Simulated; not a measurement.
# CoNi2Se4: densities and their differences

For CoNi2Se4 at its listed geometry, this session asks how the density differs from that of free atoms, which states sit where, how compression changes the bonding charge, how the density follows a moved atom and where an added electron goes.

Computed with an electronic-structure code (DFT PBEsol, scalar-relativistic, plane waves, PAW, unless a step's input says otherwise).

### Step 1. The structure to begin with

The structure is monoclinic, space group Cm (No. 8). Conventional cell: a = 11.991 Å, b = 3.632 Å, c = 6.165 Å, α = 90.00°, β = 120.10°, γ = 90.00°. Co (site symmetry m) has 6 Se at 2.36 to 2.48 Å as nearest neighbours. Around Ni (site symmetry m) lie 6 Se at 2.41 to 2.51 Å and 1 Ni at 2.68 Å and 1 Co at 2.72 Å. Ni (site symmetry m) has 6 Se at 2.38 to 2.49 Å and 1 Ni at 2.68 Å as nearest neighbours. Se (site symmetry m) is surrounded by 1 Co at 2.37 Å and 3 Ni at 2.38 to 2.41 Å. Around Se (site symmetry m) lie 2 Co at 2.36 Å and 2 Ni at 2.44 to 2.49 Å. Around Se (site symmetry m) lie 1 Co at 2.44 Å and 4 Ni at 2.48 to 2.49 Å. Se (site symmetry m) is surrounded by 3 Ni at 2.47 to 2.51 Å and 2 Co at 2.48 Å.

Coordinates:

```cif
data_structure
_symmetry_space_group_name_H-M 'P 1'
_symmetry_Int_Tables_number 1
_cell_length_a 3.6315
_cell_length_b 6.1646
_cell_length_c 6.2643
_cell_angle_alpha 118.689
_cell_angle_beta 106.849
_cell_angle_gamma 90.000
_cell_volume 116.11
loop_
_atom_site_label
_atom_site_type_symbol
_atom_site_fract_x
_atom_site_fract_y
_atom_site_fract_z
_atom_site_occupancy
Co1 Co 0.25991 0.27858 0.51983 1
Ni1 Ni 0.99800 0.00244 0.99600 1
Ni2 Ni 0.74031 0.72227 0.48061 1
Se1 Se 0.12335 0.45377 0.24670 1
Se2 Se 0.87777 0.53597 0.75554 1
Se3 Se 0.36422 0.02627 0.72843 1
Se4 Se 0.63645 0.98071 0.27290 1
```

The structure comes from the Materials Project (structure only).

### Step 2. The base run

File input.yaml:

```yaml
crystal:
  lattice:
    - [0.0, 3.63152, 0.0]
    - [-3.092073, 0.0, 5.3331]
    - [5.995413, -1.81576, 0.0]
  atoms:
    - { symbol: Co, position: [0.259914, 0.27858, 0.519828] }
    - { symbol: Ni, position: [0.997999, 0.002441, 0.995998] }
    - { symbol: Ni, position: [0.740306, 0.722271, 0.480612] }
    - { symbol: Se, position: [0.12335, 0.453767, 0.2467] }
    - { symbol: Se, position: [0.877768, 0.535972, 0.755536] }
    - { symbol: Se, position: [0.364215, 0.026265, 0.72843] }
    - { symbol: Se, position: [0.636448, 0.980705, 0.272896] }
basis:
  ecutwfc: 420
  fft_grid_basis: typed
kpoints:
  mp_grid: { grid: [8, 6, 8] }
hamiltonian:
  xc: pbesol
scf:
  occupations: { method: gaussian, width: 0.05 }
output:
  forces: true
  stress: true
  eigenvalues: true
  bader: true
  write_density: true
  volumetric_format: npy
  elf: true
```

On the command line:

```console
dft run input.yaml --threads 2 --pin off --max-ram 4096MiB --backend cpu --events-out ev --progress --plain --runs-dir out
```

Standard output, shortened:

```text
Warning: RAYON_NUM_THREADS=2 ignored (pool sized by the plan → 2); use --threads N
[...]
Pseudopotentials: kind: paw
Pseudopotential: Co, paw, valence charge 17, recommended cutoff 420 eV (normal), Co.paw
Pseudopotential: Ni, paw, valence charge 18, recommended cutoff 420 eV (normal), Ni.paw
Pseudopotential: Se, paw, valence charge 16, recommended cutoff 420 eV (normal), Se.paw
Functional definition: PBEsol
[...]
Crystal: 7 atoms, lattice volume = 116.115 Å³
Basis set: ecut = 420 eV, 2275 PW (Γ), exchange–correlation on 50×90×90 points (8 copies of the dense FFT grid, shifted against one another)
Bands: 71, of which v1, the nominal top of the filled ones, is band 59 counted from 1 (58 counted from 0)
[...]
  atom   4  Se     0.22478888     0.00000000     0.03694428
  atom   5  Se    -0.20832262     0.00000000    -0.07769691
  atom   6  Se    -0.03744194     0.00000000    -0.08104087
  atom   7  Se     0.07151385     0.00000000     0.08235720
[...]
--- Stress (GPa, compression-positive) ---
       -5.131735      -0.000000      -0.058833
       -0.000000      -5.200763       0.000000
       -0.058820       0.000000      -4.840303
  P = ⅓ Tr σ = -5.0576 GPa (-50.576 kbar)
--- Band table (eV; the first three rows and the last of 114) ---
[...]
--- Bader charges: 7 sites ---
  site symbol  charge [e]  shift [e]
     0     Co      0.3933     0.0103
     1     Ni      0.3304     0.0050
     2     Ni      0.3414     0.0046
     3     Se     -0.2303     0.0039
     4     Se     -0.2492     0.0053
     5     Se     -0.2862     0.0050
     6     Se     -0.2994     0.0056
  estimated error of the sums over rays = 4.9e-4 e
```

It took 95 s on 2 threads of Arm Neoverse V1, shared host; peak memory 0.89 GiB.

### Step 3. The fields of the base run

Axes a, b and c in the maps are those of this run's conventional cell (a, b, c = 11.991, 3.632, 6.165 Å).

Density in a lattice plane of the grid's cell (edges 11.99 and 6.16 Å, at 0.000 of the third edge), which holds Co and Ni and Se.

Ten even steps from ' ' (0.02 e/Å³) to '@' (59.47 e/Å³):
```
                              ..                
                                    ..          
                                  --++          
                                          ::..  
      ==..                              ..--    
    ....                                        
            **--                                
            ::                                  
                  ..                            
@@..            --==          ==--            ..
```
Columns run along the first of these edges and rows up along the second, over one cell in 24 and 10 even steps from the bottom left corner. Atoms in the plane (fractional): Co at (0.74, 0.72), Ni at (0.00, 1.00), Ni at (0.26, 0.28), Se at (0.88, 0.55), Se at (0.12, 0.46), Se at (0.64, 0.97), Se at (0.36, 0.02).

ELF in the same plane.

Values, 6 rows by 12 columns:
```
0.18 0.09 0.03 0.45 0.67 0.15 0.38 0.80 0.71 0.41 0.17 0.17
0.58 0.19 0.58 0.24 0.04 0.05 0.07 0.22 0.26 0.73 0.65 0.72
0.17 0.73 0.46 0.31 0.17 0.13 0.01 0.13 0.18 0.37 0.45 0.78
0.63 0.76 0.58 0.43 0.25 0.19 0.06 0.04 0.03 0.22 0.55 0.14
0.17 0.16 0.17 0.31 0.67 0.82 0.39 0.13 0.67 0.46 0.03 0.07
0.73 0.17 0.14 0.39 0.30 0.72 0.15 0.73 0.31 0.42 0.15 0.15
```
Columns run along the first of these edges and rows up along the second, over one cell in 12 and 6 even steps from the bottom left corner. Atoms in the plane (fractional): Co at (0.74, 0.72), Ni at (0.00, 1.00), Ni at (0.26, 0.28), Se at (0.88, 0.55), Se at (0.12, 0.46), Se at (0.64, 0.97), Se at (0.36, 0.02).

Both are smooth fields of the valence electrons: close to the nuclei they are not physical.

Outside the cores ELF peaks at 0.83 in the shell around Se, 0.8 Å from Se; 0.83 beside Se, off the lines to its neighbours, 0.8 Å from Se; 0.83 on the Se–Co line, 0.9 Å from Se.

The reference for the deformation density is the superposition of neutral spherical atoms (taken from a run stopped after its first cycle, not shown).

Deformation density: the crystal less neutral atoms. These are valence pseudo-densities (PAW): inside the atomic spheres they are not the true ones.

Deformation density in a lattice plane of the grid's cell (edges 3.63 and 6.26 Å, at 0.002 of the third edge), which holds Ni and Se.

Ten even steps from ' ' (-138.91 × 10⁻³ e/Å³) to '@' (365.07 × 10⁻³ e/Å³):
```
##..::--::::::::::::::::  ++
--..::----::::::::----::..==
::::------::::::------::::::
::------::::..::--------::::
::--::::::::::::::----::::::
::::::::::::::::::::::::::::
::::............::::::::::::
::::::........::::::::::::::
::::::::::::::::::::::::::::
::::::::::::::::::::::::::::
::::::::::::::::::::::::::::
::::::::::::::::........::::
::::::::::::::::........::::
::::::::::::::::::::::::::::
::::::::::::::::::::::::::--
::::::::----::::....::------
::::::::------::::::------::
----..::----::::::::----::..
##==  ::::::::::::::::::::  
@@%%++--::::::::::::::--++%%
```
Columns run along the first of these edges and rows up along the second, over one cell in 14 and 20 even steps from the bottom left corner. Atoms in the plane (fractional): Ni at (1.00, 1.00), Se at (0.36, 0.73), Se at (0.64, 0.27).

*Describe the bonding charge.*

- Co–Se (2.36 Å): Δρ is +0.1 e/Å³ at the midpoint, where it peaks: covalent bond charge.
- Ni–Se (2.38 Å): Δρ is +0.09 e/Å³ at the midpoint, where it peaks: charge gathers in the bond, as in covalent bonding.
- Ni–Se (2.44 Å): Δρ is +0.06 e/Å³ at the midpoint.
- Outside the cores the largest gain is 0.1 e/Å³, 1.1 Å from a Se nucleus, and the largest loss 0.08 e/Å³, at the edge of the Se core regions.
- In all about 0.18 e an atom is rearranged against the free atoms.
- Bader charges: Co +0.39, Ni +0.34 and Se −0.30 to −0.23 e.

### Step 4. Densities by energy window

The windows are set from the levels of the base run, in eV from its Fermi level.

Edit input.yaml of step 2 so:

```diff
@@ -22,9 +22,28 @@
   occupations: { method: gaussian, width: 0.05 }
+  n_extra_bands: 7
 output:
   forces: true
-  stress: true
+  stress: false
   eigenvalues: true
-  bader: true
-  write_density: true
+  bader: false
+  write_density: false
   volumetric_format: npy
-  elf: true
+  band_densities:
+    - { e_range: [-0.25, 0.25] }
+    - { e_range: [-1.2, 0.0] }
+    - { e_range: [0.0, 1.2] }
+    - { e_range: [-7.21, -4.79] }
+    - { e_range: [-4.79, -2.4] }
+    - { e_range: [-7.22, 2.17] }
+    - { e_range: [-15.58, -12.83] }
+  dos:
+    e_range: [-30, 8]
+    de: 0.02
+    method: { smearing: { sigma: 0.03, scheme: gaussian } }
+    projected: { site_lists: { Co: [Co], Ni: [Ni], Se: [Se] } }
+checkpoint:
+  read: start.run
+  write: ck
+  compress: false
+  write_wavefunctions: false
+  write_every: 100000
```

On the command line:

```console
dft run input.yaml --threads 2 --pin off --max-ram 4096MiB --backend cpu --events-out ev --progress --plain --runs-dir out
```

Standard output, shortened:

```text
Warning: RAYON_NUM_THREADS=2 ignored (pool sized by the plan → 2); use --threads N
scf.n_extra_bands = 7 over 59 filled bands (N_el = 117.0): the run solves 66 bands
[...]
[... 4 set-up lines as earlier in the session ...]
[...]
  e_range: [-1.2, 0]                            8.510417             2.9e-6           0
  e_range: [0, 1.2]                             5.411458             2.4e-6           0
  e_range: [-7.21, -4.79]                       7.593750             7.0e-7           0
  e_range: [-4.79, -2.4]                       15.744792             1.9e-6           0
  e_range: [-7.22, 2.17]                       54.000000             2.4e-6           0
  e_range: [-15.58, -12.83]                     8.000000             2.5e-7           0
```

Run time: 99 s. Hardware: 2 threads of Arm Neoverse V1, shared host; peak memory 1 GiB.

```
window (eV from the Fermi level)                                        what it holds  electrons a cell                        main Löwdin character
               −15.6 to −12.8 eV  a separate group of bands (semicore or deep states)              8.00                                 Se 4s (85 %)
                 −7.2 to +2.2 eV                            a separate group of bands             54.00  Se 4p (40 %), Ni 3d (35 %) and Co 3d (20 %)
                 −7.2 to −4.8 eV         the lower third of the occupied valence band              7.59                Se 4p (75 %) and Ni 3d (10 %)
                 −4.8 to −2.4 eV        the middle third of the occupied valence band             15.74  Se 4p (55 %), Ni 3d (30 %) and Co 3d (10 %)
                  −1.2 to 0.0 eV         the filled states just under the Fermi level              8.51  Co 3d (40 %), Ni 3d (35 %) and Se 4p (20 %)
               −0.25 to +0.25 eV                        the states at the Fermi level              2.08  Se 4p (40 %), Ni 3d (35 %) and Co 3d (20 %)
                  0.0 to +1.2 eV           the empty states just over the Fermi level              5.41  Se 4p (50 %), Ni 3d (25 %) and Co 3d (20 %)
```

Density of the states at the Fermi level, scaled to one electron a cell, in a lattice plane of the grid's cell (edges 3.63 and 6.26 Å, at 0.002 of the third edge), which holds Ni and Se.

Ten even steps from '0' (-0.02 1/Å³) to '9' (0.69 1/Å³):
```
53000000000024
11000000000010
00000000000000
00000000000000
00000000000000
00000000000000
00000000000000
00000000000000
00000000000000
00000000000000
00000000000000
00000000000000
00000000000000
00000000000000
00000000000000
00000000000000
00000000000000
00000000000000
43200000000002
95100000000015
```
Columns run along the first of these edges and rows up along the second, over one cell in 14 and 20 even steps from the bottom left corner. Atoms in the plane (fractional): Ni at (1.00, 1.00), Se at (0.36, 0.73), Se at (0.64, 0.27).

Löwdin projections on the PAW files' atomic orbitals give Se 4p (40 %), Ni 3d (35 %) and Co 3d (20 %). In space (atomic cells sized by Bader volumes) the density divides as Se about 40 %, Ni about 35 % and Co about 20 %. 

(Continued in part 2 of 3.)
